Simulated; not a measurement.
# Ca⁺ in [Ar] 4s1: an all-electron calculation

Wanted: eigenvalues, radial structure and energy terms of the calcium ion Ca+.

The numbers are computed with a radial shooting solver on a logarithmic mesh, Libxc functionals (non-relativistic Kohn-Sham, TPSS, spin-unpolarised, spherical densities, point nucleus), except any that are marked as measured or tabulated.

## (1) The system

| Quantity | Value |
| --- | --- |
| element | calcium (Z = 20) |
| charge | +1 |
| electrons | 19 |
| configuration | [Ar] 4s1 |

Outer shells as boxes (Hund's rule):

Ca⁺
```
[Ar] core
4s [↑ ]
```

## (2) Self-consistent calculation

Input:

```text
Z 20
configuration [Ar] 4s1
relativity non-relativistic
functional tpss,tpss
spin unpolarised
nucleus point
```

What does the calculation give?

As calculated:

```
                        quantity                value
                    total energy   -677.35806 hartree
exchange-correlation share of it               5.30 %
                            −T/E               0.9990
          highest occupied level        4s, -8.728 eV
    most extended occupied level  4s, <r> = 3.67 bohr
 radius at density 0.001 e/bohr³            4.33 bohr
    maxima of the radial density                    3
         ionisation energy, NIST     11.872 (exp.) eV
```

What this shows: 4 principal shells are occupied and 3 maxima appear in the radial density; where shells overlap, one shows as a shoulder or not at all. The ratio −T/E is 0.9990; for a non-relativistic Coulomb system it is 1 up to the kinetic part of correlation. The top level binds by 8.728 eV, 74 % of the NIST ionisation energy of 11.872 eV; the potential of a semilocal functional falls off too fast, so its top eigenvalue is too shallow. Spin polarisation and multiplet splitting are left out.

**Sources of the measured values.**

From NIST: ionisation energy of Ca⁺ 11.8717 eV.

Run time: the run behind this took 0.1 s of wall time on one thread (processor not recorded).
